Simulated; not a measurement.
# C₃H₈BN: trial inputs and their diagnosis

Aim: try 3 inputs for C₃H₈BN as typed, read how each ends, and find what has to change.

The runs use an electronic-structure code, Gaussian basis; the settings change from run to run.

## (1) The molecule

The geometry comes from an earlier relaxation with PBE0-D4 in a triple-zeta def2 set; it is a stationary point, not always the lowest conformer.

SMILES `C=CB(C)N`, 13 atoms, charge 0, spin multiplicity 1.

Atoms are counted from 1 here; the program's logs count them from 0.

Bond lengths: C1–C2 1.332 Å, C1–H6 1.086 Å, C1–H7 1.087 Å, C2–B3 1.563 Å, C2–H8 1.092 Å, B3–C4 1.576 Å, B3–N5 1.399 Å, C4–H9 1.093 Å, C4–H10 1.095 Å, C4–H11 1.095 Å, N5–H12 1.005 Å, N5–H13 1.006 Å. Angles: C2–C1–H6 122.7°, C2–C1–H7 121.3°, H6–C1–H7 116.0°, C1–C2–B3 124.0°, C1–C2–H8 116.9°, B3–C2–H8 119.1°, C2–B3–C4 122.3°, C2–B3–N5 117.7°, C4–B3–N5 120.0°, B3–C4–H9 113.3°, B3–C4–H10 111.1°, B3–C4–H11 110.9°, H9–C4–H10 107.6°, H9–C4–H11 107.5°, H10–C4–H11 106.1°, B3–N5–H12 123.2°, B3–N5–H13 123.1°, H12–N5–H13 113.7°.

Geometry (Å):

```mol
C3H8BN
  3D, bonds by distance, orders not assigned

 13 12  0  0  0  0  0  0  0  0999 V2000
   -2.0324    0.2844    0.2525 C   0  0
   -1.0031    0.4928   -0.5670 C   0  0
    0.4614    0.0377   -0.2652 B   0  0
    0.8530   -0.7146    1.0636 C   0  0
    1.4406    0.3215   -1.2233 N   0  0
   -3.0425    0.6099    0.0203 H   0  0
   -1.9033   -0.2279    1.2021 H   0  0
   -1.2150    1.0152   -1.5022 H   0  0
    1.9131   -0.9759    1.1168 H   0  0
    0.2785   -1.6397    1.1759 H   0  0
    0.6195   -0.1043    1.9421 H   0  0
    2.4071    0.0670   -1.1144 H   0  0
    1.2435    0.7992   -2.0864 H   0  0
  1  2  8  0
  2  3  8  0
  3  4  8  0
  3  5  8  0
  1  6  8  0
  1  7  8  0
  2  8  8  0
  4  9  8  0
  4 10  8  0
  4 11  8  0
  5 12  8  0
  5 13  8  0
M  END
```

## (2) Attempt 1

The input, in.yaml:

```yaml
crystal:
  periodic: [false, false, false]
  atoms:
    - {symbol: C, position_ang: [-2.032450, 0.284437, 0.252529]}
    - {symbol: C, position_ang: [-1.003081, 0.492821, -0.566962]}
    - {symbol: B, position_ang: [0.461353, 0.037700, -0.265172]}
    - {symbol: C, position_ang: [0.852963, -0.714629, 1.063606]}
    - {symbol: N, position_ang: [1.440580, 0.321510, -1.223252]}
    - {symbol: H, position_ang: [-3.042480, 0.609850, 0.020335]}
    - {symbol: H, position_ang: [-1.903317, -0.227918, 1.202077]}
    - {symbol: H, position_ang: [-1.214988, 1.015208, -1.502190]}
    - {symbol: H, position_ang: [1.913097, -0.975917, 1.116763]}
    - {symbol: H, position_ang: [0.278529, -1.639736, 1.175879]}
    - {symbol: H, position_ang: [0.619504, -0.104323, 1.942101]}
    - {symbol: H, position_ang: [2.407078, 0.066972, -1.114356]}
    - {symbol: H, position_ang: [1.243513, 0.799227, -2.086358]}
basis:
  gaussian: {orbitals: def2-TZVPP}
hamiltonian: {xc: {name: HF}}
correlation: {method: mp2, frozen_orbitals: {C: 0}}
output: {forces: true}
```

Started as:

```console
> dft run in.yaml --threads 4 --pin off --events-out ev --progress --plain --max-ram 10444MiB
```

Standard output:

```text
Functional definition: HF
  name "HF"
  cite "Fock, Z. Phys. 61, 126 (1930) doi:10.1007/BF01340294"
  parent pbe
  exchange = exact_x
  correlation = 0
Error: "frozen_orbitals" has no count for B
```

It took 0.05 s on 4 threads of Arm Neoverse V1, shared host.

Diagnosis: Refused before any calculation. Frozen orbitals are typed for one element alone, and the program wants a count for each. Cure: leave frozen_orbitals out, or give every element a count that its core really has.

## (3) Attempt 2

The input, in.yaml:

```yaml
crystal:
  periodic: [false, false, false]
  atoms:
    - {symbol: C, position_ang: [-4.471391, 0.625762, 0.555563]}
    - {symbol: C, position_ang: [-2.206778, 1.084206, -1.247316]}
    - {symbol: B, position_ang: [1.014977, 0.082939, -0.583378]}
    - {symbol: C, position_ang: [1.876518, -1.572185, 2.339933]}
    - {symbol: N, position_ang: [3.169276, 0.707321, -2.691155]}
    - {symbol: H, position_ang: [-6.693455, 1.341669, 0.044737]}
    - {symbol: H, position_ang: [-4.187298, -0.501419, 2.644570]}
    - {symbol: H, position_ang: [-2.672973, 2.233459, -3.304818]}
    - {symbol: H, position_ang: [4.208813, -2.147017, 2.456878]}
    - {symbol: H, position_ang: [0.612764, -3.607419, 2.586933]}
    - {symbol: H, position_ang: [1.362908, -0.229511, 4.272621]}
    - {symbol: H, position_ang: [5.295572, 0.147339, -2.451583]}
    - {symbol: H, position_ang: [2.735729, 1.758298, -4.589987]}
basis:
  gaussian: {orbitals: x2c-TZVPPall}
hamiltonian: {xc: {name: wPBEh}, pseudopotentials: {relativity: scalar}}
scf: {lower_state_search: light}
output: {forces: true}
```

Launched as before.

Standard output:

```text
Functional definition: wPBEh
  name "wPBEh"
  cite "Heyd, Scuseria & Ernzerhof, J. Chem. Phys. 118, 8207 (2003) doi:10.1063/1.1564060"
  cite "Krukau, Vydrov, Izmaylov & Scuseria, J. Chem. Phys. 125, 224106 (2006) doi:10.1063/1.2404663"
  cite "Heyd & Scuseria, J. Chem. Phys. 120, 7274 (2004) doi:10.1063/1.1668634"
  cite "Ernzerhof & Perdew, J. Chem. Phys. 109, 3313 (1998) doi:10.1063/1.476928"
  cite "Perdew, Burke & Ernzerhof, Phys. Rev. Lett. 77, 3865 (1996) doi:10.1103/PhysRevLett.77.3865"
  parent pbe
  parameter a = 0.25
  parameter omega = 0.11/bohr
  exchange = wpbe_x - a*pbe_x_sr(omega) + a*exact_x_sr(omega)
  correlation = pbe_c
1337 factors; their error is unknown
150 factors; integrals over basis functions are off by at most 4.1e-6 eV
mean field evaluation 1: about -5318.4039 eV, gradient 9.0e1 eV
mean field evaluation 2: about -4597.0784 eV, gradient 2.4e2 eV
mean field evaluation 4: about -4933.9097 eV, gradient 2.1e2 eV
mean field evaluation 8: about -5346.2091 eV, gradient 4.8e0 eV
mean field evaluation 16: about -5346.5451 eV, gradient 2.5e-1 eV
mean field evaluation 32: about -5296.7833 eV, gradient 8.1e1 eV
mean field evaluation 64: about -5345.6086 eV, gradient 9.5e0 eV
mean field evaluation 96: about -5339.1991 eV, gradient 1.9e1 eV
mean field evaluation 128: about -5346.0646 eV, gradient 8.3e0 eV
mean field -5346.56718300 eV, -196.4827199418 hartree, gradient 1.4e-5 eV, S^2 0.000000; 8 other end points of the search recorded, 0 dependent functions left out
the calculation of the forces begins
reference -5346.56725594 eV, -196.4827226225 hartree; 19, 19 occupied and 248, 248 virtual orbitals, 1337 factors
Total energy: -5346.56725594 eV, -196.4827226225 hartree
Relativity: scalar
Atom 0 at    -4.471391     0.625762     0.555563 Å, force    -1.075250    -0.121540     0.785972 eV/Å
Atom 1 at    -2.206778     1.084206    -1.247316 Å, force    -0.474468     0.807571    -1.401315 eV/Å
Atom 2 at     1.014977     0.082939    -0.583378 Å, force     0.144217    -0.056984    -0.336158 eV/Å
Atom 3 at     1.876518    -1.572185     2.339933 Å, force     0.395602    -0.802702     1.540587 eV/Å
Atom 4 at     3.169276     0.707321    -2.691155 Å, force     1.394321     0.716596    -1.125619 eV/Å
Atom 5 at    -6.693455     1.341669     0.044737 Å, force     2.025664    -0.729798     0.581130 eV/Å
Atom 6 at    -4.187298    -0.501419     2.644570 Å, force    -0.377516     1.020466    -1.885094 eV/Å
Atom 7 at    -2.672973     2.233459    -3.304818 Å, force     0.459723    -1.138931     2.061982 eV/Å
Atom 8 at     4.208813    -2.147017     2.456878 Å, force    -2.095320     0.501668    -0.077604 eV/Å
Atom 9 at     0.612764    -3.607419     2.586933 Å, force     1.123689     1.792339    -0.214852 eV/Å
Atom 10 at     1.362908    -0.229511     4.272621 Å, force     0.468473    -1.206207    -1.703639 eV/Å
Atom 11 at     5.295572     0.147339    -2.451583 Å, force    -2.696586     0.686502    -0.525893 eV/Å
Atom 12 at     2.735729     1.758298    -4.589987 Å, force     0.707452    -1.468979     2.300503 eV/Å
Dipole moment:    -0.626046     0.306822    -0.318417 e Å
```

Run time: 16 s. Hardware: 4 threads of Arm Neoverse V1, shared host; peak memory 0.62 GiB.

**Diagnosis.** It ended without an error, which proves nothing about the input. The geometry is stretched to more than twice its size. The shortest distance is 2.21 Å (N5–H12), against 1.01 Å in the relaxed molecule. Its energy is no property of the relaxed molecule. To mend it, use the relaxed coordinates.

## (4) Attempt 3

The input, in.yaml:

```yaml
crystal:
  periodic: [false, false, false]
  atoms:
    - {symbol: C, position_ang: [-2.032450, 0.284437, 0.252529]}
    - {symbol: C, position_ang: [-1.003081, 0.492821, -0.566962]}
    - {symbol: B, position_ang: [0.461353, 0.037700, -0.265172]}
    - {symbol: C, position_ang: [0.852963, -0.714629, 1.063606]}
    - {symbol: N, position_ang: [1.440580, 0.321510, -1.223252]}
    - {symbol: H, position_ang: [-3.042480, 0.609850, 0.020335]}
    - {symbol: H, position_ang: [-1.903317, -0.227918, 1.202077]}
    - {symbol: H, position_ang: [-1.214988, 1.015208, -1.502190]}
    - {symbol: H, position_ang: [1.913097, -0.975917, 1.116763]}
    - {symbol: H, position_ang: [0.278529, -1.639736, 1.175879]}
    - {symbol: H, position_ang: [0.619504, -0.104323, 1.942101]}
    - {symbol: H, position_ang: [2.407078, 0.066972, -1.114356]}
    - {symbol: H, position_ang: [1.243513, 0.799227, -2.086358]}
basis:
  gaussian: {orbitals: def2-TZVPD, nuclear_model: gaussian}
total_charge: 1
magnetization: {spin_polarized: true, initial_magnetization: 2}
hamiltonian: {xc: {name: PBE}, dispersion: d3bjatm}
scf: {lower_state_search: light}
output: {forces: true}
```

Same command.

Standard output:

```text
Error: a molecule whose nuclei and cores have a total charge of 38 cannot have a net charge of 1 together with 2 unpaired electrons
```

Wall time 0.05 s (4 threads of Arm Neoverse V1, shared host).

**Diagnosis.** Refused before any calculation. The number of unpaired electrons doesn't fit the electron count. Cure: make charge and initial_magnetization agree: an even electron count takes an even number of unpaired electrons.

## (5) How the tries ended

| attempt | level | ended | cause | time |
| --- | --- | --- | --- | --- |
| 1 | MP2/def2-TZVPP | refused | frozen orbitals are typed for one element alone, and the program wants a count for each | 0.05 s |
| 2 | wPBEh/x2c-TZVPPall | converged | the geometry is stretched to more than twice its size | 16 s |
| 3 | PBE/def2-TZVPD | refused | the number of unpaired electrons doesn't fit the electron count | 0.05 s |

**Reading.** 2 refused, 1 converged. A refusal costs next to no computing time. The dangerous case is the input that converges on a wrong geometry, charge, spin, basis or grid: often only a look at the input shows it.
